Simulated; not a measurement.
**LiPb: vibrations against volume**

The task, for LiPb: follow the modes with volume.

Computed with an electronic-structure code (DFT LDA, scalar-relativistic, plane waves, PAW, unless a step's input says otherwise).

3 further runs of the same task are left out: 3 set aside as unsound or not needed.

### Step 1. The system as given

Symmetry: Pm-3m, No. 221, cubic system. Conventional cell: a = 3.466 Å, b = 3.466 Å, c = 3.466 Å, α = 90.00°, β = 90.00°, γ = 90.00°. Around Li (site symmetry m-3m) lie 8 Pb at 3.00 Å. Pb (site symmetry m-3m) is surrounded by 8 Li at 3.00 Å.

Coordinates:

```cif
data_structure
_symmetry_space_group_name_H-M 'Pm-3m'
_symmetry_Int_Tables_number 221
_cell_length_a 3.4657
_cell_length_b 3.4657
_cell_length_c 3.4657
_cell_angle_alpha 90.000
_cell_angle_beta 90.000
_cell_angle_gamma 90.000
_cell_volume 41.63
loop_
_atom_site_label
_atom_site_type_symbol
_atom_site_symmetry_multiplicity
_atom_site_Wyckoff_symbol
_atom_site_fract_x
_atom_site_fract_y
_atom_site_fract_z
_atom_site_occupancy
Li1 Li 1 b 0.50000 0.50000 0.50000 1
Pb1 Pb 1 a 0.00000 0.00000 0.00000 1
```

This cell was relaxed beforehand with the same method: volume 20.81 Å³/atom, gap on the mesh none (metal).

### Step 2. The cell at 0.98 of its volume

File input.yaml:

```yaml
crystal:
  lattice:
    - [3.4424763074, 0.0, 0.0]
    - [0.0, 3.4424763074, 0.0]
    - [0.0, 0.0, 3.4424763074]
  atoms:
    - { symbol: Li, position: [0.5, 0.5, 0.5] }
    - { symbol: Pb, position: [0.0, 0.0, 0.0] }
basis:
  ecutwfc: 420
kpoints:
  mp_grid: { grid: [12, 12, 12] }
hamiltonian:
  xc: lda
scf:
  occupations: { method: fermi_dirac, width: 0.15 }
output:
  forces: true
  stress: true
  eigenvalues: true
```

Started as:

```bash
> dft run input.yaml --threads 1 --pin off --max-ram 3072MiB --backend cpu --events-out ev --progress --plain --runs-dir out
```

What it wrote:

```text
Warning: RAYON_NUM_THREADS=1 ignored (pool sized by the plan → 1); use --threads N
Engine: dft, aarch64-unknown-linux-gnu
Pseudopotentials: kind: paw
Pseudopotential: Li, paw, valence charge 3, recommended cutoff 420 eV (normal), Li.paw
Pseudopotential: Pb, paw, valence charge 14, recommended cutoff 420 eV (normal), Pb.paw
Functional definition: SPW92
  exchange = slater_x
  correlation = pw_c
Crystal: 2 atoms, lattice volume = 40.796 Å³
Basis set: ecut = 420 eV, 799 PW (Γ)
Bands: 13, of which v1, the nominal top of the filled ones, is band 9 counted from 1 (8 counted from 0)
Symmetry: 48 space group operations
Space group: Pm-3m (ITA 221), of the structure as read, at distance tolerance 3.4e-5 Å
k-points: 84 of 1728
Non-local potential: Li, projectors of the file, l = 0: 3, l = 1: 2, l = 2: 1
Non-local potential: Pb, projectors of the file, l = 0: 2, l = 1: 2, l = 2: 2, l = 3: 2
PAW form: soft (Blöchl's): semilocal exchange-correlation on the pseudo side does not see the compensation charge
PAW frozen core: Pb, regenerated for the run's functional, and the local potential with it (the file was generated under x = pbe(κ = 0.804, μ = 0.2195149727645171), c = pbe(β = 0.06672455060314922))
PAW one-centre angular grid: Li, 110 points (default); XC on 64 Gauss nodes
PAW one-centre angular grid: Pb, 590 points (default); XC on 64 Gauss nodes
Initial density: superposition of atomic densities (neutral atoms: chi_scale 0, normalization atom), corrected by the library's trained network
Initial wavefunctions: pseudopotential atomic-orbital guess
Functional: x = slater, c = lda
SCF iter   1: F=—  HF=-11804.675352 eV  |F-HF|=—  |Δ(HF+E_count)|=         —  Δρ=5.74e-3  dr2=6.59e-3  ethr=1.77e-3  ⟨swp⟩=5.7  Hψ=6041  notcnv=0
preconditioner: auto → none  [metal: Δε(μ)=0.051 eV  Ē_g=18.100 eV  σ=0.150 eV  W_gap=0.08  n_scr=6 (ndim 8)  ℏωp=22.5 eV  f_vac=0.000  D(μ)=0.75/eV (n_scr^D=6)  sad-step TF]
SCF iter   2: F=—  HF=-11804.670458 eV  |F-HF|=—  |Δ(HF+E_count)|=   4.89e-3  Δρ=2.84e-3  dr2=1.86e-3  ethr=3.88e-5  ⟨swp⟩=2.2  Hψ=1928  notcnv=0
SCF iter   3: F=—  HF=-11804.669056 eV  |F-HF|=—  |Δ(HF+E_count)|=   1.40e-3  Δρ=2.01e-4  dr2=1.04e-5  ethr=1.09e-5  ⟨swp⟩=2.1  Hψ=1802  notcnv=0
SCF iter   4: F=—  HF=-11804.669058 eV  |F-HF|=—  |Δ(HF+E_count)|=   1.13e-6  Δρ=8.10e-5  dr2=2.06e-6  ethr=6.09e-8  ⟨swp⟩=2.0  Hψ=1697  notcnv=0
SCF iter   5: F=—  HF=-11804.669057 eV  |F-HF|=—  |Δ(HF+E_count)|=   2.13e-7  Δρ=1.93e-5  dr2=6.94e-8  ethr=1.21e-8  ⟨swp⟩=2.0  Hψ=1689  notcnv=0
SCF iter   6: F=-11804.669057 eV  HF=-11804.669057 eV  |F-HF|=1.28e-9  |Δ(HF+E_count)|=   1.37e-7  Δρ=1.76e-6  dr2=1.71e-9  ethr=4.08e-10  ⟨swp⟩=5.6  Hψ=4627  notcnv=0
SCF 1 converged in 6 iterations: F = -11804.669057 eV  dr2 = 1.71e-9
SCF converged after 6 iterations
Free energy (F): -11804.669057 eV
Harris-Foulkes:  -11804.669057 eV  (|F-HF|=1.28e-9)
Internal energy: -11804.614743 eV  (E = F + TS)
E sigma→0 (E₀):  -11804.641900 eV
Entropy (-TS):   -0.054314 eV (-27.157 meV/atom)
Fermi energy:    8.970380 eV
--- Per-component energies (eV) ---
  E_band       = -129.424384
  E_kinetic    = 314.347991
  E_local      = -1192.804596  (includes V_loc(G=0)·N_el)
  E_nonlocal   = 320.478208
  E_hartree    = 463.842252
  E_xc         = -230.439327
  E_vxc        = -148.349015  (∫ρ·V_xc dr)
  E_paw        = -10122.582077  (= ΣΔE_a)
  E_vpaw       = -350.779829  (= ΣTr[D̂ρ^β])
  E_aug_tail   = 0.000060  (compensation charges beyond the density's cutoff)
  E_ewald      = -1357.379541
  E_core_change = -0.077714  (= ΣΔE_core)
  E_smearing   = -0.054314  (= −TS)
  E_closure    = -0.000000  (closes the sum)
  Σ components = -11804.669057   (vs F -11804.669057, Δ=0.00e0)
--- Forces (eV/Å), atoms counted from 1 ---
  atom   1  Li     0.00000000     0.00000000    -0.00000000
  atom   2  Pb    -0.00000000     0.00000000     0.00000000
  max |Σ_I F_I| component: 2.10e-30 eV/Å
--- Stress (GPa, compression-positive) ---
        0.837733       0.000000       0.000000
        0.000000       0.837733       0.000000
        0.000000       0.000000       0.837733
  P = ⅓ Tr σ = 0.8377 GPa (8.377 kbar)
--- Band table (eV; the first three rows and the last of 84) ---
  k-point 0: bands = ["-36.7154", "-7.9724", "-7.9724", "-7.6503", "-7.6503", "-7.6503", "-2.0338", "11.2602", "11.2602", "11.2602", "15.1562", "15.7304", "15.7304"]
  k-point 1: bands = ["-36.7153", "-7.9711", "-7.9538", "-7.6571", "-7.6571", "-7.6497", "-1.9593", "10.4512", "11.3648", "11.3648", "15.2654", "15.7877", "16.5533"]
  k-point 2: bands = ["-36.7149", "-7.9674", "-7.9033", "-7.6759", "-7.6759", "-7.6480", "-1.7390", "8.9308", "11.6729", "11.6729", "15.2981", "15.9594", "18.3693"]
  k-point 83: bands = ["-36.7097", "-7.8739", "-7.8739", "-7.8739", "-7.4921", "-7.4921", "3.3651", "8.2475", "8.2475", "8.2475", "11.4869", "11.4869", "11.4869"]
```

Wall time 2.6 s (1 thread of Arm Neoverse V1, shared host); peak memory 0.31 GiB.

### Step 3. Phonons at Γ at 0.98 V

Edit input.yaml of step 2 so:

```diff
@@ -17,4 +17,5 @@
 output:
-  forces: true
-  stress: true
   eigenvalues: true
+phonons:
+  method: dfpt
+  eigenvectors: true
```

Started as:

```bash
> dft run input.yaml --threads 1 --pin off --max-ram 3072MiB --backend cpu --events-out ev --progress --plain --runs-dir out
```

What it wrote:

```text
Warning: RAYON_NUM_THREADS=1 ignored (pool sized by the plan → 1); use --threads N
[... 7 set-up lines as earlier in the session ...]
Crystal: 2 atoms, lattice volume = 40.796 Å³
Basis set: ecut = 420 eV, 799 PW (Γ), exchange–correlation on 48×48×48 points (8 copies of the dense FFT grid, shifted against one another)
Bands: 13, of which v1, the nominal top of the filled ones, is band 9 counted from 1 (8 counted from 0)
[... 1 set-up line as earlier in the session ...]
k-points: 196 of 1728 (irreducible under 8 space group operations, time reversal used)
[... 9 set-up lines as earlier in the session ...]
SCF iter   1: F=—  HF=-11804.675350 eV  |F-HF|=—  |Δ(HF+E_count)|=         —  Δρ=5.74e-3  dr2=6.60e-3  ethr=1.77e-3  ⟨swp⟩=5.7  Hψ=14060  notcnv=0
preconditioner: auto → none  [metal: Δε(μ)=0.051 eV  Ē_g=18.100 eV  σ=0.150 eV  W_gap=0.08  n_scr=6 (ndim 8)  ℏωp=22.5 eV  f_vac=0.000  D(μ)=0.75/eV (n_scr^D=6)  sad-step TF]
SCF iter   2: F=—  HF=-11804.670461 eV  |F-HF|=—  |Δ(HF+E_count)|=   4.89e-3  Δρ=2.84e-3  dr2=1.86e-3  ethr=3.88e-5  ⟨swp⟩=2.3  Hψ=4486  notcnv=0
SCF iter   3: F=—  HF=-11804.669059 eV  |F-HF|=—  |Δ(HF+E_count)|=   1.40e-3  Δρ=2.02e-4  dr2=1.04e-5  ethr=1.09e-5  ⟨swp⟩=2.1  Hψ=4206  notcnv=0
SCF iter   4: F=—  HF=-11804.669060 eV  |F-HF|=—  |Δ(HF+E_count)|=   8.75e-7  Δρ=8.12e-5  dr2=2.07e-6  ethr=6.14e-8  ⟨swp⟩=2.0  Hψ=3963  notcnv=0
SCF iter   5: F=—  HF=-11804.669058 eV  |F-HF|=—  |Δ(HF+E_count)|=   2.11e-6  Δρ=1.94e-5  dr2=6.96e-8  ethr=1.22e-8  ⟨swp⟩=2.0  Hψ=3945  notcnv=0
SCF iter   6: F=—  HF=-11804.669058 eV  |F-HF|=—  |Δ(HF+E_count)|=   1.38e-7  Δρ=1.74e-6  dr2=1.64e-9  ethr=4.09e-10  ⟨swp⟩=2.8  Hψ=4067  notcnv=0
SCF iter   7: F=-11804.669058 eV  HF=-11804.669058 eV  |F-HF|=1.46e-11  |Δ(HF+E_count)|=  6.60e-10  Δρ=1.90e-7  dr2=9.12e-12  ethr=1.00e-12  ⟨swp⟩=5.7  Hψ=14560  notcnv=0
SCF 1 converged in 7 iterations: F = -11804.669058 eV  dr2 = 9.12e-12
DFPT response loops at Γ: preconditioner auto → Kerker (q_TF=auto, 2.358 Å⁻¹) (partly filled bands, converged f_vac=0.000); β = 1.00, the filter's whole step (`scf.mixing.beta` (0.50) is not read by the response loops under this deck's `scf.mixing.preconditioner`; to damp them name `kerker` or `kerker_dos`, under which they read `scf.mixing.beta`, and type it under 1.00, their step now; both keys bind the ground state too); Broyden in place of MSR1
SCF converged after 7 iterations
Free energy (F): -11804.669058 eV
Harris-Foulkes:  -11804.669058 eV  (|F-HF|=1.46e-11)
Internal energy: -11804.614743 eV  (E = F + TS)
E sigma→0 (E₀):  -11804.641900 eV
Entropy (-TS):   -0.054314 eV (-27.157 meV/atom)
Fermi energy:    8.970391 eV
--- Per-component energies (eV) ---
  E_band       = -129.423680
  E_kinetic    = 314.347930
  E_local      = -1192.803693  (includes V_loc(G=0)·N_el)
  E_nonlocal   = 320.477810
  E_hartree    = 463.841559
  E_xc         = -230.439318
  E_vxc        = -148.349013  (∫ρ·V_xc dr)
  E_paw        = -10122.581836  (= ΣΔE_a)
  E_vpaw       = -350.779778  (= ΣTr[D̂ρ^β])
  E_aug_tail   = 0.000060  (compensation charges beyond the density's cutoff)
  E_ewald      = -1357.379541
  E_core_change = -0.077714  (= ΣΔE_core)
  E_smearing   = -0.054314  (= −TS)
  E_closure    = 0.000000  (closes the sum)
  Σ components = -11804.669058   (vs F -11804.669058, Δ=0.00e0)
--- Band table (eV; the first three rows and the last of 196) ---
  k-point 0: bands = ["-36.7155", "-7.9723", "-7.9723", "-7.6502", "-7.6502", "-7.6502", "-2.0338", "11.2602", "11.2602", "11.2602", "15.1562", "15.7304", "15.7304"]
  k-point 1: bands = ["-36.7153", "-7.9710", "-7.9537", "-7.6571", "-7.6571", "-7.6496", "-1.9593", "10.4512", "11.3648", "11.3648", "15.2654", "15.7877", "16.5533"]
  k-point 2: bands = ["-36.7149", "-7.9674", "-7.9032", "-7.6758", "-7.6758", "-7.6479", "-1.7390", "8.9308", "11.6729", "11.6729", "15.2981", "15.9594", "18.3693"]
  k-point 195: bands = ["-36.7097", "-7.8739", "-7.8739", "-7.8739", "-7.4920", "-7.4920", "3.3651", "8.2475", "8.2475", "8.2475", "11.4869", "11.4869", "11.4869"]
--- Phonons (Γ-DFPT): 2 representative perturbations + reference, on 196 of 1728 k-points (Σ response iterations 7) ---
  k mesh reduced under 8 symmetry operations, with k and −k counted as one. Each operation leaves every solved perturbation unchanged. A smaller set is not used because it would not reduce the number of displacements times k-points to solve
  ASR residual: 1.543e-4 → 0.000e0 eV/Å²; symmetrization residual: 4.134e-7 eV/Å²
  ASR residual per site (eV/Å²): 3.47e-7 1.54e-4
  Γ frequencies (cm⁻¹): 0.00 0.00 0.00 264.48 264.48 264.48
  non-analytic LO–TO correction: not included (Born effective charges unavailable; polar crystals: no LO–TO splitting at Γ)
```

It took 26 s on 1 thread of Arm Neoverse V1, shared host; peak memory 0.58 GiB.

The optical modes at Γ, the three translations left out (i: imaginary):

| cm⁻¹ | meV | modes |
| --- | --- | --- |
| 264 | 32.8 | 3 |

### Step 4. The cell at 1.02 of its volume

File input.yaml:

```yaml
crystal:
  lattice:
    - [3.4886895576, 0.0, 0.0]
    - [0.0, 3.4886895576, 0.0]
    - [0.0, 0.0, 3.4886895576]
  atoms:
    - { symbol: Li, position: [0.5, 0.5, 0.5] }
    - { symbol: Pb, position: [0.0, 0.0, 0.0] }
basis:
  ecutwfc: 420
kpoints:
  mp_grid: { grid: [12, 12, 12] }
hamiltonian:
  xc: lda
scf:
  occupations: { method: fermi_dirac, width: 0.15 }
output:
  forces: true
  stress: true
  eigenvalues: true
```

Started as:

```bash
> dft run input.yaml --threads 1 --pin off --max-ram 3072MiB --backend cpu --events-out ev --progress --plain --runs-dir out
```

What it wrote:

```text
Warning: RAYON_NUM_THREADS=1 ignored (pool sized by the plan → 1); use --threads N
[... 7 set-up lines as earlier in the session ...]
Crystal: 2 atoms, lattice volume = 42.461 Å³
Basis set: ecut = 420 eV, 799 PW (Γ)
Bands: 13, of which v1, the nominal top of the filled ones, is band 9 counted from 1 (8 counted from 0)
[... 1 set-up line as earlier in the session ...]
Space group: Pm-3m (ITA 221), of the structure as read, at distance tolerance 3.5e-5 Å
k-points: 84 of 1728
[... 9 set-up lines as earlier in the session ...]
SCF iter   1: F=—  HF=-11804.675269 eV  |F-HF|=—  |Δ(HF+E_count)|=         —  Δρ=5.51e-3  dr2=6.35e-3  ethr=1.77e-3  ⟨swp⟩=5.6  Hψ=5988  notcnv=0
preconditioner: auto → none  [metal: Δε(μ)=0.029 eV  Ē_g=17.913 eV  σ=0.150 eV  W_gap=0.05  n_scr=6 (ndim 8)  ℏωp=22.1 eV  f_vac=0.000  D(μ)=0.77/eV (n_scr^D=6)  sad-step TF]
SCF iter   2: F=—  HF=-11804.670531 eV  |F-HF|=—  |Δ(HF+E_count)|=   4.74e-3  Δρ=2.70e-3  dr2=1.74e-3  ethr=3.74e-5  ⟨swp⟩=2.4  Hψ=1985  notcnv=0
SCF iter   3: F=—  HF=-11804.669206 eV  |F-HF|=—  |Δ(HF+E_count)|=   1.33e-3  Δρ=1.98e-4  dr2=1.04e-5  ethr=1.02e-5  ⟨swp⟩=2.2  Hψ=1804  notcnv=0
SCF iter   4: F=—  HF=-11804.669206 eV  |F-HF|=—  |Δ(HF+E_count)|=   4.26e-7  Δρ=7.96e-5  dr2=2.03e-6  ethr=6.13e-8  ⟨swp⟩=2.0  Hψ=1706  notcnv=0
SCF iter   5: F=—  HF=-11804.669206 eV  |F-HF|=—  |Δ(HF+E_count)|=   1.77e-7  Δρ=1.94e-5  dr2=7.14e-8  ethr=1.20e-8  ⟨swp⟩=2.0  Hψ=1682  notcnv=0
SCF iter   6: F=-11804.669206 eV  HF=-11804.669206 eV  |F-HF|=1.16e-9  |Δ(HF+E_count)|=   1.35e-7  Δρ=1.45e-6  dr2=1.56e-9  ethr=4.20e-10  ⟨swp⟩=5.6  Hψ=4606  notcnv=0
SCF 1 converged in 6 iterations: F = -11804.669206 eV  dr2 = 1.56e-9
SCF converged after 6 iterations
Free energy (F): -11804.669206 eV
Harris-Foulkes:  -11804.669206 eV  (|F-HF|=1.16e-9)
Internal energy: -11804.613642 eV  (E = F + TS)
E sigma→0 (E₀):  -11804.641424 eV
Entropy (-TS):   -0.055564 eV (-27.782 meV/atom)
Fermi energy:    8.461518 eV
--- Per-component energies (eV) ---
  E_band       = -137.143008
  E_kinetic    = 313.515901
  E_local      = -1220.470765  (includes V_loc(G=0)·N_el)
  E_nonlocal   = 320.439135
  E_hartree    = 473.908146
  E_xc         = -230.069847
  E_vxc        = -147.866730  (∫ρ·V_xc dr)
  E_paw        = -10122.459669  (= ΣΔE_a)
  E_vpaw       = -350.575331  (= ΣTr[D̂ρ^β])
  E_aug_tail   = 0.000057  (compensation charges beyond the density's cutoff)
  E_ewald      = -1339.398887
  E_core_change = -0.077714  (= ΣΔE_core)
  E_smearing   = -0.055564  (= −TS)
  E_closure    = -0.000000  (closes the sum)
  Σ components = -11804.669206   (vs F -11804.669206, Δ=0.00e0)
--- Forces (eV/Å), atoms counted from 1 ---
  atom   1  Li     0.00000000     0.00000000    -0.00000000
  atom   2  Pb    -0.00000000     0.00000000     0.00000000
  max |Σ_I F_I| component: 7.89e-31 eV/Å
--- Stress (GPa, compression-positive) ---
       -0.752722      -0.000000       0.000000
       -0.000000      -0.752722       0.000000
        0.000000       0.000000      -0.752722
  P = ⅓ Tr σ = -0.7527 GPa (-7.527 kbar)
--- Band table (eV; the first three rows and the last of 84) ---
  k-point 0: bands = ["-37.2225", "-8.4106", "-8.4106", "-8.1267", "-8.1267", "-8.1267", "-2.3111", "10.7216", "10.7216", "10.7216", "14.2762", "15.1148", "15.1148"]
  k-point 1: bands = ["-37.2223", "-8.4095", "-8.3940", "-8.1328", "-8.1328", "-8.1262", "-2.2397", "9.9238", "10.8215", "10.8215", "14.4231", "15.1731", "15.8961"]
  k-point 2: bands = ["-37.2220", "-8.4064", "-8.3486", "-8.1493", "-8.1493", "-8.1248", "-2.0290", "8.4387", "11.1159", "11.1159", "14.4904", "15.3481", "17.6715"]
  k-point 83: bands = ["-37.2177", "-8.3229", "-8.3229", "-8.3229", "-7.9838", "-7.9838", "2.7264", "7.7976", "7.7976", "7.7976", "10.9897", "10.9897", "10.9897"]
```

Run time: 2.6 s. Hardware: 1 thread of Arm Neoverse V1, shared host; peak memory 0.32 GiB.

### Step 5. Phonons at Γ at 1.02 V

Edit input.yaml of step 4 so:

```diff
@@ -17,4 +17,5 @@
 output:
-  forces: true
-  stress: true
   eigenvalues: true
+phonons:
+  method: dfpt
+  eigenvectors: true
```

Started as:

```bash
> dft run input.yaml --threads 1 --pin off --max-ram 3072MiB --backend cpu --events-out ev --progress --plain --runs-dir out
```

What it wrote:

```text
Warning: RAYON_NUM_THREADS=1 ignored (pool sized by the plan → 1); use --threads N
[... 7 set-up lines as earlier in the session ...]
Crystal: 2 atoms, lattice volume = 42.461 Å³
Basis set: ecut = 420 eV, 799 PW (Γ), exchange–correlation on 48×48×48 points (8 copies of the dense FFT grid, shifted against one another)
Bands: 13, of which v1, the nominal top of the filled ones, is band 9 counted from 1 (8 counted from 0)
[... 1 set-up line as earlier in the session ...]
k-points: 196 of 1728 (irreducible under 8 space group operations, time reversal used)
[... 9 set-up lines as earlier in the session ...]
SCF iter   1: F=—  HF=-11804.675269 eV  |F-HF|=—  |Δ(HF+E_count)|=         —  Δρ=5.52e-3  dr2=6.35e-3  ethr=1.77e-3  ⟨swp⟩=5.6  Hψ=13933  notcnv=0
preconditioner: auto → none  [metal: Δε(μ)=0.029 eV  Ē_g=17.913 eV  σ=0.150 eV  W_gap=0.05  n_scr=6 (ndim 8)  ℏωp=22.1 eV  f_vac=0.000  D(μ)=0.77/eV (n_scr^D=6)  sad-step TF]
SCF iter   2: F=—  HF=-11804.670531 eV  |F-HF|=—  |Δ(HF+E_count)|=   4.74e-3  Δρ=2.70e-3  dr2=1.74e-3  ethr=3.74e-5  ⟨swp⟩=2.4  Hψ=4626  notcnv=0
SCF iter   3: F=—  HF=-11804.669205 eV  |F-HF|=—  |Δ(HF+E_count)|=   1.33e-3  Δρ=1.99e-4  dr2=1.05e-5  ethr=1.02e-5  ⟨swp⟩=2.1  Hψ=4200  notcnv=0
SCF iter   4: F=—  HF=-11804.669206 eV  |F-HF|=—  |Δ(HF+E_count)|=   1.24e-6  Δρ=7.97e-5  dr2=2.05e-6  ethr=6.16e-8  ⟨swp⟩=2.0  Hψ=3967  notcnv=0
SCF iter   5: F=—  HF=-11804.669206 eV  |F-HF|=—  |Δ(HF+E_count)|=   1.04e-7  Δρ=1.95e-5  dr2=7.17e-8  ethr=1.20e-8  ⟨swp⟩=2.0  Hψ=3935  notcnv=0
SCF iter   6: F=—  HF=-11804.669206 eV  |F-HF|=—  |Δ(HF+E_count)|=   1.36e-7  Δρ=1.43e-6  dr2=1.47e-9  ethr=4.22e-10  ⟨swp⟩=2.1  Hψ=3168  notcnv=0
SCF iter   7: F=—  HF=-11804.669206 eV  |F-HF|=—  |Δ(HF+E_count)|=  6.04e-10  Δρ=2.21e-7  dr2=1.40e-11  ethr=8.64e-12  ⟨swp⟩=2.7  Hψ=4082  notcnv=0
SCF iter   8: F=-11804.669206 eV  HF=-11804.669206 eV  |F-HF|=7.28e-12  |Δ(HF+E_count)|=  5.46e-12  Δρ=7.88e-9  dr2=3.02e-14  ethr=1.00e-12  ⟨swp⟩=5.8  Hψ=11169  notcnv=0
SCF 1 converged in 8 iterations: F = -11804.669206 eV  dr2 = 3.02e-14
DFPT response loops at Γ: preconditioner auto → Kerker (q_TF=auto, 2.342 Å⁻¹) (partly filled bands, converged f_vac=0.000); β = 1.00, the filter's whole step (`scf.mixing.beta` (0.50) is not read by the response loops under this deck's `scf.mixing.preconditioner`; to damp them name `kerker` or `kerker_dos`, under which they read `scf.mixing.beta`, and type it under 1.00, their step now; both keys bind the ground state too); Broyden in place of MSR1
SCF converged after 8 iterations
Free energy (F): -11804.669206 eV
Harris-Foulkes:  -11804.669206 eV  (|F-HF|=7.28e-12)
Internal energy: -11804.613643 eV  (E = F + TS)
E sigma→0 (E₀):  -11804.641424 eV
Entropy (-TS):   -0.055564 eV (-27.782 meV/atom)
Fermi energy:    8.461530 eV
--- Per-component energies (eV) ---
  E_band       = -137.142300
  E_kinetic    = 313.515821
  E_local      = -1220.469884  (includes V_loc(G=0)·N_el)
  E_nonlocal   = 320.438778
  E_hartree    = 473.907470
  E_xc         = -230.069830
  E_vxc        = -147.866716  (∫ρ·V_xc dr)
  E_paw        = -10122.459455  (= ΣΔE_a)
  E_vpaw       = -350.575303  (= ΣTr[D̂ρ^β])
  E_aug_tail   = 0.000057  (compensation charges beyond the density's cutoff)
  E_ewald      = -1339.398887
  E_core_change = -0.077714  (= ΣΔE_core)
  E_smearing   = -0.055564  (= −TS)
  E_closure    = 0.000000  (closes the sum)
  Σ components = -11804.669206   (vs F -11804.669206, Δ=0.00e0)
--- Band table (eV; the first three rows and the last of 196) ---
  k-point 0: bands = ["-37.2225", "-8.4106", "-8.4106", "-8.1267", "-8.1267", "-8.1267", "-2.3111", "10.7216", "10.7216", "10.7216", "14.2762", "15.1148", "15.1148"]
  k-point 1: bands = ["-37.2224", "-8.4094", "-8.3939", "-8.1327", "-8.1327", "-8.1261", "-2.2397", "9.9238", "10.8215", "10.8215", "14.4231", "15.1731", "15.8961"]
  k-point 2: bands = ["-37.2221", "-8.4063", "-8.3486", "-8.1492", "-8.1492", "-8.1247", "-2.0290", "8.4387", "11.1159", "11.1159", "14.4904", "15.3481", "17.6715"]
  k-point 195: bands = ["-37.2178", "-8.3228", "-8.3228", "-8.3228", "-7.9837", "-7.9837", "2.7264", "7.7976", "7.7976", "7.7976", "10.9897", "10.9897", "10.9897"]
--- Phonons (Γ-DFPT): 2 representative perturbations + reference, on 196 of 1728 k-points (Σ response iterations 7) ---
  k mesh reduced under 8 symmetry operations, with k and −k counted as one. Each operation leaves every solved perturbation unchanged. A smaller set is not used because it would not reduce the number of displacements times k-points to solve
  ASR residual: 4.309e-5 → 0.000e0 eV/Å²; symmetrization residual: 4.530e-7 eV/Å²
  ASR residual per site (eV/Å²): 6.98e-6 4.31e-5
  Γ frequencies (cm⁻¹): 0.00 0.00 0.00 250.39 250.39 250.39
  non-analytic LO–TO correction: not included (Born effective charges unavailable; polar crystals: no LO–TO splitting at Γ)
```

It took 26 s on 1 thread of Arm Neoverse V1, shared host; peak memory 0.59 GiB.

The optical modes at Γ, the three translations left out (i: imaginary):

| cm⁻¹ | THz | modes |
| --- | --- | --- |
| 250 | 7.51 | 3 |

### Step 6. Mode Grüneisen parameters

γ = −d ln ν / d ln V from the cells at 0.98 and 1.02 of the volume, modes matched by rank (crossings can mismatch them); frequencies in cm⁻¹:

| 0.98 V | V | 1.02 V | γ |
| --- | --- | --- | --- |
| 264 | 257 | 250 | 1.37 |

The strained cells stand under 0.84 and -0.75 GPa, so B = −dP/d ln V ≈ 40 GPa.

### Step 7. Outcome

```
                           quantity                    value
       optical modes at Γ at 0.98 V                 264 cm⁻¹
       optical modes at Γ at 1.02 V                 250 cm⁻¹
bulk modulus from the two pressures                   40 GPa
          mode Grüneisen parameters  1.37 to 1.37, mean 1.37
```

What this shows: Every real mode has a positive γ; these are zone-centre modes alone. The runs treat Pb without spin-orbit coupling. In a metal such response values depend on mesh and smearing, which were not converged here.
